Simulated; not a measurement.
# B₂FH₅Si: one molecule under many settings

Aim: run B₂FH₅Si under a spread of inputs, and see what each costs and gives.

The runs use an electronic-structure code, Gaussian basis; the settings change from run to run.

## Step 1: The geometry

The structure was relaxed beforehand with PBE0-D4 in a triple-zeta def2 set.

SMILES `B[SiH](B)F`, 9 atoms, charge 0, spin multiplicity 1.

Atoms are counted from 1 here; the program's logs count them from 0.

Bond lengths: B1–Si2 2.000 Å, B1–H5 1.194 Å, B1–H6 1.196 Å, Si2–B3 2.000 Å, Si2–F4 1.612 Å, Si2–H7 1.497 Å, B3–H8 1.194 Å, B3–H9 1.196 Å. Angles: Si2–B1–H5 123.4°, Si2–B1–H6 118.3°, H5–B1–H6 118.3°, B1–Si2–B3 108.9°, B1–Si2–F4 113.1°, B1–Si2–H7 107.3°, B3–Si2–F4 113.1°, B3–Si2–H7 107.3°, F4–Si2–H7 106.8°, Si2–B3–H8 123.4°, Si2–B3–H9 118.3°, H8–B3–H9 118.3°.

## Step 2: wB97X/cc-pVTZ-DK

Set apart from the defaults: unrestricted orbitals, density fitting with def2-universal-jkfit, the search for lower states set to off.

The input, in.yaml:

```yaml
crystal:
  periodic: [false, false, false]
  atoms:
    - {symbol: B, position_ang: [-0.751299, 1.309944, -0.723715]}
    - {symbol: Si, position_ang: [0.453413, -0.274061, -0.524621]}
    - {symbol: B, position_ang: [0.211707, -1.044905, 1.304980]}
    - {symbol: F, position_ang: [0.268021, -1.362145, -1.699647]}
    - {symbol: H, position_ang: [-1.621932, 1.375974, -1.538855]}
    - {symbol: H, position_ang: [-0.605614, 2.230165, 0.026513]}
    - {symbol: H, position_ang: [1.862235, 0.224444, -0.614744]}
    - {symbol: H, position_ang: [-0.177223, -2.156567, 1.504372]}
    - {symbol: H, position_ang: [0.449092, -0.349149, 2.248615]}
basis:
  gaussian: {orbitals: cc-pVTZ-DK, fitting: {mean_field: def2-universal-jkfit}}
magnetization: {spin_polarized: true, initial_magnetization: 0}
hamiltonian: {xc: {name: wB97X}}
scf: {lower_state_search: off}
```

Run with:

```sh
dft run in.yaml --threads 2 --pin off --events-out ev --progress --plain --max-ram 4352MiB
```

Output:

```text
Functional definition: wB97X
  name "wB97X"
  cite "Chai & Head-Gordon, J. Chem. Phys. 128, 084106 (2008) doi:10.1063/1.2834918"
  cite "Becke, J. Chem. Phys. 107, 8554 (1997) doi:10.1063/1.475007"
  parameter omega = 0.3/bohr
  parameter cx = 0.157706
  parameter cx1 = 0.726479
  parameter cx2 = 1.04760
  parameter cx3 = -5.70635
  parameter cx4 = 13.2794
  parameter css1 = -4.33879
  parameter css2 = 18.2308
  parameter css3 = -31.7430
  parameter css4 = 17.2901
  parameter cos1 = 2.37031
  parameter cos2 = -11.3995
  parameter cos3 = 6.58405
  parameter cos4 = -3.78132
  # The coefficients of nought are those of the uniform gas.
  exchange = spin_sum(e_x_unif_sr(omega)*poly(b97_u_x, 1 - cx, cx1, cx2, cx3, cx4)) + cx*exact_x_sr(omega)
      + exact_x_lr(omega)
  correlation = spin_sum(e_c_pw_same_spin*poly(b97_u_same, 1, css1, css2, css3, css4))
      + integral(e_c_pw_opposite_spin*poly(b97_u_opposite, 1, cos1, cos2, cos3, cos4))
these checks for a lower state are left out or cut short: stability, starts, cluster_reference, orbital_swaps, neighbouring_geometries, increment
445 factors; integrals over basis functions are off by at most 1.1e0 eV
445 factors; integrals over basis functions are off by at most 2.2e-6 eV
mean field evaluation 1: about -12046.2024 eV, gradient 2.3e1 eV
mean field evaluation 2: about -12046.3620 eV, gradient 2.6e1 eV
mean field evaluation 4: about -12048.0324 eV, gradient 4.6e-1 eV
mean field evaluation 8: about -12048.0382 eV, gradient 1.2e-2 eV
mean field evaluation 16: about -12048.0382 eV, gradient 4.3e-6 eV
mean field -12048.03817608 eV, -442.7572365175 hartree, gradient 4.6e-6 eV, S^2 0.000000; 0 other end points of the search recorded, 0 dependent functions left out
reference -12048.03813820 eV, -442.7572351254 hartree; 19, 19 occupied and 175, 175 virtual orbitals, 445 factors
Total energy: -12048.03813820 eV, -442.7572351254 hartree
Relativity: scalar
Checks for a lower state left out: stability, starts, cluster_reference, orbital_swaps, neighbouring_geometries, increment
```

Run time: 23 s. Hardware: 2 threads of Intel Xeon at 2.50GHz, shared host; peak memory 0.37 GiB.

⟨S²⟩ 0.000.

## Step 3: wB97X/pcseg-2

Set apart from the defaults: density fitting with def2-universal-jkfit, relativity set to scalar.

in.yaml, as its differences from that of step 2:

```diff
@@ -13,5 +13,3 @@
 basis:
-  gaussian: {orbitals: cc-pVTZ-DK, fitting: {mean_field: def2-universal-jkfit}}
-magnetization: {spin_polarized: true, initial_magnetization: 0}
-hamiltonian: {xc: {name: wB97X}}
-scf: {lower_state_search: off}
+  gaussian: {orbitals: pcseg-2, fitting: {mean_field: def2-universal-jkfit}}
+hamiltonian: {xc: {name: wB97X}, pseudopotentials: {relativity: scalar}}
```

The command is unchanged.

Output:

```text
Functional definition: wB97X
  name "wB97X"
  cite "Chai & Head-Gordon, J. Chem. Phys. 128, 084106 (2008) doi:10.1063/1.2834918"
  cite "Becke, J. Chem. Phys. 107, 8554 (1997) doi:10.1063/1.475007"
  parameter omega = 0.3/bohr
  parameter cx = 0.157706
  parameter cx1 = 0.726479
  parameter cx2 = 1.04760
  parameter cx3 = -5.70635
  parameter cx4 = 13.2794
  parameter css1 = -4.33879
  parameter css2 = 18.2308
  parameter css3 = -31.7430
  parameter css4 = 17.2901
  parameter cos1 = 2.37031
  parameter cos2 = -11.3995
  parameter cos3 = 6.58405
  parameter cos4 = -3.78132
  # The coefficients of nought are those of the uniform gas.
  exchange = spin_sum(e_x_unif_sr(omega)*poly(b97_u_x, 1 - cx, cx1, cx2, cx3, cx4)) + cx*exact_x_sr(omega)
      + exact_x_lr(omega)
  correlation = spin_sum(e_c_pw_same_spin*poly(b97_u_same, 1, css1, css2, css3, css4))
      + integral(e_c_pw_opposite_spin*poly(b97_u_opposite, 1, cos1, cos2, cos3, cos4))
445 factors; integrals over basis functions are off by at most 1.2e0 eV
445 factors; integrals over basis functions are off by at most 1.8e-6 eV
mean field evaluation 1: about -12044.6539 eV, gradient 3.3e1 eV
mean field evaluation 2: about -12044.9038 eV, gradient 3.7e1 eV
mean field evaluation 4: about -12046.6023 eV, gradient 7.3e-1 eV
mean field evaluation 8: about -12046.6092 eV, gradient 1.6e-2 eV
mean field -12046.60924266 eV, -442.7047241827 hartree, gradient 5.2e-5 eV, S^2 0.000000; 0 other end points of the search recorded, 0 dependent functions left out
reference -12046.60919194 eV, -442.7047223188 hartree; 19, 19 occupied and 175, 175 virtual orbitals, 445 factors
Total energy: -12046.60919194 eV, -442.7047223188 hartree
Relativity: scalar
```

Wall time 24 s (2 threads of Intel Xeon at 2.50GHz, shared host); peak memory 0.38 GiB.

## Step 4: BHLYP/def2-TZVPD

in.yaml, as its differences from that of step 3:

```diff
@@ -13,3 +13,3 @@
 basis:
-  gaussian: {orbitals: pcseg-2, fitting: {mean_field: def2-universal-jkfit}}
-hamiltonian: {xc: {name: wB97X}, pseudopotentials: {relativity: scalar}}
+  gaussian: {orbitals: def2-TZVPD}
+hamiltonian: {xc: {name: BHLYP}}
```

The command is unchanged.

Output:

```text
Functional definition: BHLYP
  name "BHLYP"
  cite "Becke, J. Chem. Phys. 98, 1372 (1993) doi:10.1063/1.464304"
  cite "Becke, Phys. Rev. A 38, 3098 (1988) doi:10.1103/PhysRevA.38.3098"
  cite "Lee, Yang & Parr, Phys. Rev. B 37, 785 (1988) doi:10.1103/PhysRevB.37.785"
  parameter a = 0.5
  exchange = (1 - a)*b88_x + a*exact_x
  correlation = lyp_c
1201 factors; their error is unknown
mean field evaluation 1: about -12026.4604 eV, gradient 3.2e1 eV
mean field evaluation 2: about -12026.7120 eV, gradient 3.5e1 eV
mean field evaluation 4: about -12028.3474 eV, gradient 8.2e-1 eV
mean field evaluation 8: about -12028.3724 eV, gradient 2.0e-1 eV
mean field -12028.37251430 eV, -442.0345367769 hartree, gradient 7.3e-5 eV, S^2 0.000000; 0 other end points of the search recorded, 0 dependent functions left out
reference -12028.37272443 eV, -442.0345444988 hartree; 19, 19 occupied and 183, 183 virtual orbitals, 1201 factors
Total energy: -12028.37272443 eV, -442.0345444988 hartree
```

Wall time 18 s (2 threads of Intel Xeon at 2.50GHz, shared host); peak memory 0.33 GiB.

## Step 5: PBE-QIDH/x2c-TZVPPall

Options: a point charge of 1.00 e beside it, high accuracy.

in.yaml, as its differences from that of step 4:

```diff
@@ -13,3 +13,4 @@
 basis:
-  gaussian: {orbitals: def2-TZVPD}
-hamiltonian: {xc: {name: BHLYP}}
+  gaussian: {orbitals: x2c-TZVPPall, point_charges: [{charge: 1.00, position_ang: [5.970, -0.814, -0.503]}]}
+hamiltonian: {xc: {name: PBE-QIDH}}
+accuracy: high
```

Launched as before.

Output:

```text
Functional definition: PBE-QIDH
  name "PBE-QIDH"
  cite "Brémond, Sancho-García, Pérez-Jiménez & Adamo, J. Chem. Phys. 141, 031101 (2014) doi:10.1063/1.4890314"
  cite "Perdew, Burke & Ernzerhof, Phys. Rev. Lett. 77, 3865 (1996) doi:10.1103/PhysRevLett.77.3865"
  parameter a = 3^(-1/3)
  parameter c = 1/3
  exchange = (1 - a)*pbe_x + a*exact_x
  correlation = (1 - c)*pbe_c + c*(mp2_os + mp2_ss)
3517 factors; integrals over basis functions are off by at most 2.5e-8 eV
mean field evaluation 1: about -12030.5699 eV, gradient 2.9e1 eV
mean field evaluation 2: about -12030.6839 eV, gradient 2.9e1 eV
mean field evaluation 4: about -12032.3373 eV, gradient 2.4e0 eV
mean field evaluation 8: about -12032.3632 eV, gradient 1.1e-1 eV
mean field evaluation 16: about -12032.3633 eV, gradient 2.9e-4 eV
mean field -12032.36334395 eV, -442.1811970613 hartree, gradient 4.3e-8 eV, S^2 0.000000; 0 other end points of the search recorded, 0 dependent functions left out
8 core orbitals not correlated: weight in the atoms' cores, before any rotation towards them, 1.000 or more for the frozen orbitals, at most 0.000 for the correlated occupied ones
reference -12032.36334539 eV, -442.1811971143 hartree; 11, 11 occupied and 186, 186 virtual orbitals, 3517 factors
second order -17.26713712 eV of doubles, -0.00000000 eV of singles
Total energy: -12038.11905776 eV, -442.3927156427 hartree
Relativity: scalar
```

Run time: 80 s. Hardware: 2 threads of Intel Xeon at 2.50GHz, shared host; peak memory 1.1 GiB.

## Step 6: r2SCAN/cc-pVDZ

in.yaml, as its differences from that of step 5:

```diff
@@ -13,4 +13,4 @@
 basis:
-  gaussian: {orbitals: x2c-TZVPPall, point_charges: [{charge: 1.00, position_ang: [5.970, -0.814, -0.503]}]}
-hamiltonian: {xc: {name: PBE-QIDH}}
-accuracy: high
+  gaussian: {orbitals: cc-pVDZ}
+hamiltonian: {xc: {name: r2SCAN}}
+output: {forces: true}
```

Launched as before.

Output:

```text
Functional definition: r2SCAN
  name "r2SCAN"
  cite "Furness, Kaplan, Ning, Perdew & Sun, J. Phys. Chem. Lett. 11, 8208 (2020) doi:10.1021/acs.jpclett.0c02405"
  cite "Furness, Kaplan, Ning, Perdew & Sun, J. Phys. Chem. Lett. 11, 9248 (2020) doi:10.1021/acs.jpclett.0c03077"
  parent r2scan
  parameter k0 = 0.174
  parameter k1 = 0.065
  parameter a1 = 4.9479
  exchange = r2scan_x(k0 = k0, k1 = k1, a1 = a1)
  correlation = r2scan_c
972 factors; their error is unknown
mean field evaluation 1: about -12022.5147 eV, gradient 3.1e1 eV
mean field evaluation 2: about -12021.5074 eV, gradient 4.5e1 eV
mean field evaluation 4: about -12024.7024 eV, gradient 1.2e0 eV
mean field evaluation 8: about -12024.6706 eV, gradient 1.3e-2 eV
mean field -12024.67060587 eV, -441.8984941513 hartree, gradient 2.4e-5 eV, S^2 0.000000; 0 other end points of the search recorded, 0 dependent functions left out
the calculation of the forces begins
reference -12024.67061671 eV, -441.8984945495 hartree; 19, 19 occupied and 66, 66 virtual orbitals, 972 factors
Total energy: -12024.67061671 eV, -441.8984945495 hartree
Atom 0 at    -0.751299     1.309944    -0.723715 Å, force     0.169785    -0.134182     0.044869 eV/Å
Atom 1 at     0.453413    -0.274061    -0.524621 Å, force    -0.031398     0.995609     1.170571 eV/Å
Atom 2 at     0.211707    -1.044905     1.304980 Å, force     0.066058     0.119612    -0.173786 eV/Å
Atom 3 at     0.268021    -1.362145    -1.699647 Å, force    -0.188107    -1.181511    -1.282137 eV/Å
Atom 4 at    -1.621932     1.375974    -1.538855 Å, force    -0.202016    -0.017223    -0.191806 eV/Å
Atom 5 at    -0.605614     2.230165     0.026513 Å, force     0.037905     0.209161     0.176568 eV/Å
Atom 6 at     1.862235     0.224444    -0.614744 Å, force     0.195302     0.101697     0.025384 eV/Å
Atom 7 at    -0.177223    -2.156567     1.504372 Å, force    -0.103221    -0.258790     0.016301 eV/Å
Atom 8 at     0.449092    -0.349149     2.248615 Å, force     0.055691     0.165628     0.214036 eV/Å
Dipole moment:    -0.013661     0.177874     0.212970 e Å
```

Run time: 8 s. Hardware: 2 threads of Intel Xeon at 2.50GHz, shared host.

Largest force 1.754 eV/Å, dipole 1.33 D.

## Step 7: PBE0/def2-TZVPD

This run has unrestricted orbitals, finite nuclei, D3(BJ) with three-body dispersion.

in.yaml, as its differences from that of step 6:

```diff
@@ -13,4 +13,4 @@
 basis:
-  gaussian: {orbitals: cc-pVDZ}
-hamiltonian: {xc: {name: r2SCAN}}
-output: {forces: true}
+  gaussian: {orbitals: def2-TZVPD, nuclear_model: gaussian}
+magnetization: {spin_polarized: true, initial_magnetization: 0}
+hamiltonian: {xc: {name: PBE0}, dispersion: d3bjatm}
```

Same command.

Output:

```text
Functional definition: PBE0
  name "PBE0"
  cite "Adamo & Barone, J. Chem. Phys. 110, 6158 (1999) doi:10.1063/1.478522"
  cite "Perdew, Burke & Ernzerhof, Phys. Rev. Lett. 77, 3865 (1996) doi:10.1103/PhysRevLett.77.3865"
  parent pbe
  parameter a = 0.25
  parameter kappa = 0.804
  parameter beta = 0.06672455060314922
  exchange = (1 - a)*pbe_x(kappa = kappa, mu = beta*pi^2/3) + a*exact_x
  correlation = pbe_c(beta = beta)
1078 factors; their error is unknown
mean field evaluation 1: about -12019.4662 eV, gradient 2.4e1 eV
mean field evaluation 2: about -12018.7502 eV, gradient 3.3e1 eV
mean field evaluation 4: about -12021.7465 eV, gradient 7.9e-1 eV
mean field evaluation 8: about -12021.7521 eV, gradient 1.4e-1 eV
mean field -12021.75222056 eV, -441.7912454691 hartree, gradient 3.0e-5 eV, S^2 0.000000; 0 other end points of the search recorded, 0 dependent functions left out
reference -12021.75226537 eV, -441.7912471160 hartree; 19, 19 occupied and 183, 183 virtual orbitals, 1078 factors
Total energy: -12021.88794217 eV, -441.7962331466 hartree
```

Run time: 19 s. Hardware: 2 threads of Intel Xeon at 2.50GHz, shared host; peak memory 0.52 GiB.

⟨S²⟩ 0.000.

## Step 8: revPBE0/STO-3G

Set apart from the defaults: high accuracy.

in.yaml, as its differences from that of step 7:

```diff
@@ -13,4 +13,4 @@
 basis:
-  gaussian: {orbitals: def2-TZVPD, nuclear_model: gaussian}
-magnetization: {spin_polarized: true, initial_magnetization: 0}
-hamiltonian: {xc: {name: PBE0}, dispersion: d3bjatm}
+  gaussian: {orbitals: STO-3G}
+hamiltonian: {xc: {name: revPBE0}}
+accuracy: high
```

Launched as before.

Output:

```text
Functional definition: revPBE0
  name "revPBE0"
  cite "Zhang & Yang, Phys. Rev. Lett. 80, 890 (1998) doi:10.1103/PhysRevLett.80.890"
  cite "Adamo & Barone, J. Chem. Phys. 110, 6158 (1999) doi:10.1063/1.478522"
  cite "Perdew, Burke & Ernzerhof, Phys. Rev. Lett. 77, 3865 (1996) doi:10.1103/PhysRevLett.77.3865"
  parameter a = 0.25
  parameter kappa = 1.245
  parameter beta = 0.06672455060314922
  exchange = (1 - a)*pbe_x(kappa = kappa, mu = beta*pi^2/3) + a*exact_x
  correlation = pbe_c(beta = beta)
581 factors; integrals over basis functions are off by at most 2.4e-8 eV
mean field evaluation 1: about -11875.4335 eV, gradient 1.9e1 eV
mean field evaluation 2: about -11875.7322 eV, gradient 1.9e1 eV
mean field evaluation 4: about -11876.8715 eV, gradient 3.5e-1 eV
mean field evaluation 8: about -11876.8023 eV, gradient 9.4e-3 eV
mean field evaluation 16: about -11876.8023 eV, gradient 2.8e-7 eV
mean field -11876.80226774 eV, -436.4644329536 hartree, gradient 8.2e-8 eV, S^2 0.000000; 0 other end points of the search recorded, 0 dependent functions left out
reference -11876.80226980 eV, -436.4644330294 hartree; 19, 19 occupied and 10, 10 virtual orbitals, 581 factors
Total energy: -11876.80226980 eV, -436.4644330294 hartree
```

Run time: 4 s. Hardware: 2 threads of Intel Xeon at 2.50GHz, shared host.

## Step 9: PBE0/cc-pVTZ

This run has coordinates scaled by 1.25.

The input, in.yaml:

```yaml
crystal:
  periodic: [false, false, false]
  atoms:
    - {symbol: B, position_ang: [-0.939124, 1.637429, -0.904643]}
    - {symbol: Si, position_ang: [0.566766, -0.342576, -0.655776]}
    - {symbol: B, position_ang: [0.264634, -1.306132, 1.631225]}
    - {symbol: F, position_ang: [0.335027, -1.702681, -2.124559]}
    - {symbol: H, position_ang: [-2.027415, 1.719968, -1.923568]}
    - {symbol: H, position_ang: [-0.757017, 2.787707, 0.033141]}
    - {symbol: H, position_ang: [2.327794, 0.280555, -0.768429]}
    - {symbol: H, position_ang: [-0.221528, -2.695709, 1.880466]}
    - {symbol: H, position_ang: [0.561365, -0.436437, 2.810769]}
basis:
  gaussian: {orbitals: cc-pVTZ}
hamiltonian: {xc: {name: PBE0}}
```

Same command.

Output:

```text
Functional definition: PBE0
  name "PBE0"
  cite "Adamo & Barone, J. Chem. Phys. 110, 6158 (1999) doi:10.1063/1.478522"
  cite "Perdew, Burke & Ernzerhof, Phys. Rev. Lett. 77, 3865 (1996) doi:10.1103/PhysRevLett.77.3865"
  parent pbe
  parameter a = 0.25
  parameter kappa = 0.804
  parameter beta = 0.06672455060314922
  exchange = (1 - a)*pbe_x(kappa = kappa, mu = beta*pi^2/3) + a*exact_x
  correlation = pbe_c(beta = beta)
1154 factors; their error is unknown
mean field evaluation 1: about -12012.2945 eV, gradient 3.8e1 eV
mean field evaluation 2: about -11997.2604 eV, gradient 1.0e2 eV
mean field evaluation 4: about -12014.7405 eV, gradient 3.4e0 eV
mean field evaluation 8: about -12014.7782 eV, gradient 3.4e-2 eV
mean field evaluation 16: about -12014.8023 eV, gradient 3.6e-5 eV
mean field -12014.80227300 eV, -441.5358396071 hartree, gradient 3.6e-5 eV, S^2 0.000000; 0 other end points of the search recorded, 0 dependent functions left out
reference -12014.80230933 eV, -441.5358409422 hartree; 19, 19 occupied and 175, 175 virtual orbitals, 1154 factors
Total energy: -12014.80230933 eV, -441.5358409422 hartree
```

It took 9.1 s on 2 threads of Intel Xeon at 2.50GHz, shared host; peak memory 0.28 GiB.

## Step 10: r2SCANh/cc-pVDZ

Set apart from the defaults: charge +1, multiplicity 2, coordinates scaled by 0.96, density fitting with def2-universal-jkfit, a point charge of 0.50 e beside it, D3(BJ) with three-body dispersion.

The input, in.yaml:

```yaml
crystal:
  periodic: [false, false, false]
  atoms:
    - {symbol: B, position_ang: [-0.721247, 1.257546, -0.694766]}
    - {symbol: Si, position_ang: [0.435277, -0.263098, -0.503636]}
    - {symbol: B, position_ang: [0.203239, -1.003109, 1.252780]}
    - {symbol: F, position_ang: [0.257301, -1.307659, -1.631661]}
    - {symbol: H, position_ang: [-1.557055, 1.320935, -1.477301]}
    - {symbol: H, position_ang: [-0.581389, 2.140959, 0.025452]}
    - {symbol: H, position_ang: [1.787746, 0.215467, -0.590154]}
    - {symbol: H, position_ang: [-0.170134, -2.070305, 1.444198]}
    - {symbol: H, position_ang: [0.431128, -0.335183, 2.158671]}
basis:
  gaussian: {orbitals: cc-pVDZ, fitting: {mean_field: def2-universal-jkfit}, point_charges: [{charge: 0.50, position_ang: [4.383, -0.727, -0.700]}]}
total_charge: 1
magnetization: {spin_polarized: true, initial_magnetization: 1}
hamiltonian: {xc: {name: r2SCANh}, dispersion: d3bjatm}
output: {forces: true}
```

The command is unchanged.

Output:

```text
Functional definition: r2SCANh
  name "r2SCANh"
  cite "Bursch, Neugebauer, Ehlert & Grimme, J. Chem. Phys. 156, 134105 (2022) doi:10.1063/5.0086040"
  cite "Furness, Kaplan, Ning, Perdew & Sun, J. Phys. Chem. Lett. 11, 8208 (2020) doi:10.1021/acs.jpclett.0c02405"
  cite "Furness, Kaplan, Ning, Perdew & Sun, J. Phys. Chem. Lett. 11, 9248 (2020) doi:10.1021/acs.jpclett.0c03077"
  parent r2scan
  parameter a = 0.1
  parameter k0 = 0.174
  parameter k1 = 0.065
  parameter a1 = 4.9479
  exchange = (1 - a)*r2scan_x(k0 = k0, k1 = k1, a1 = a1) + a*exact_x
  correlation = r2scan_c
445 factors; integrals over basis functions are off by at most 2.9e-1 eV
mean field evaluation 1: about -12006.7446 eV, gradient 4.1e1 eV
mean field evaluation 2: about -11974.0236 eV, gradient 1.0e2 eV
mean field evaluation 4: about -12012.2875 eV, gradient 2.8e0 eV
mean field evaluation 8: about -12012.3517 eV, gradient 1.5e-1 eV
mean field evaluation 16: about -12012.3520 eV, gradient 1.7e-4 eV
mean field -12012.35202194 eV, -441.4457945415 hartree, gradient 2.2e-5 eV, S^2 0.765320; 0 other end points of the search recorded, 0 dependent functions left out
the calculation of the forces begins
reference -12012.35203307 eV, -441.4457949508 hartree; 19, 18 occupied and 66, 67 virtual orbitals, 445 factors
Total energy: -12012.39817124 eV, -441.4474904971 hartree
Atom 0 at    -0.721247     1.257546    -0.694766 Å, force    -1.669511     1.670056     0.583574 eV/Å
Atom 1 at     0.435277    -0.263098    -0.503636 Å, force     1.330104     0.415367    -0.193955 eV/Å
Atom 2 at     0.203239    -1.003109     1.252780 Å, force    -0.965267    -0.198294     2.145404 eV/Å
Atom 3 at     0.257301    -1.307659    -1.631661 Å, force    -0.432198    -2.249792    -2.374467 eV/Å
Atom 4 at    -1.557055     1.320935    -1.477301 Å, force    -0.817312    -0.658237    -1.459027 eV/Å
Atom 5 at    -0.581389     2.140959     0.025452 Å, force     0.836361     0.866866     1.166351 eV/Å
Atom 6 at     1.787746     0.215467    -0.590154 Å, force     1.181508     0.486344     0.028635 eV/Å
Atom 7 at    -0.170134    -2.070305     1.444198 Å, force    -0.397525    -1.632490    -0.581408 eV/Å
Atom 8 at     0.431128    -0.335183     2.158671 Å, force     0.633911     1.336549     0.749944 eV/Å
Dipole moment:    -0.312133     0.496853     0.629213 e Å
```

It took 13 s on 2 threads of Intel Xeon at 2.50GHz, shared host.

Largest force 3.299 eV/Å, ⟨S²⟩ 0.765.

## Step 11: All runs side by side

| level | charge | multiplicity | geometry | functions | energy (eV) | time |
| --- | --- | --- | --- | --- | --- | --- |
| wB97X/cc-pVTZ-DK | 0 | 1 | relaxed | 194 | -12048.038 | 23 s |
| wB97X/pcseg-2 | 0 | 1 | relaxed | 194 | -12046.609 | 24 s |
| BHLYP/def2-TZVPD | 0 | 1 | relaxed | 202 | -12028.373 | 18 s |
| PBE-QIDH/x2c-TZVPPall | 0 | 1 | relaxed, point charge | 205 | -12038.119 | 80 s |
| r2SCAN/cc-pVDZ | 0 | 1 | relaxed | 85 | -12024.671 | 8 s |
| PBE0/def2-TZVPD | 0 | 1 | relaxed | 202 | -12021.888 | 19 s |
| revPBE0/STO-3G | 0 | 1 | relaxed | 29 | -11876.802 | 4 s |
| PBE0/cc-pVTZ | 0 | 1 | scaled | 194 | -12014.802 | 9.1 s |
| r2SCANh/cc-pVDZ | 1 | 2 | scaled, point charge | 85 | -12012.398 | 13 s |

## Step 12: Results

| quantity | value |
| --- | --- |
| runs | 9 |
| quickest | revPBE0/STO-3G, 4 s |
| slowest | PBE-QIDH/x2c-TZVPPall, 80 s |
| spread of total energies, same state and geometry | 171.2 eV |

PBE-QIDH/x2c-TZVPPall took 20 times as long as revPBE0/STO-3G. The jobs differ in tasks and options as well as level. The totals spread over 171 eV; they can't be compared across methods or bases. Some of these runs are scalar-relativistic and others not, which shifts the totals of all-electron atoms past neon by eV; core potentials, where a basis has them, take the core out of the total altogether. At the PBE0-D4/def2-TZVP geometry and in the same state, runs without warnings or point charges leave forces up to 1.75 eV/Å (r2SCAN/cc-pVDZ).
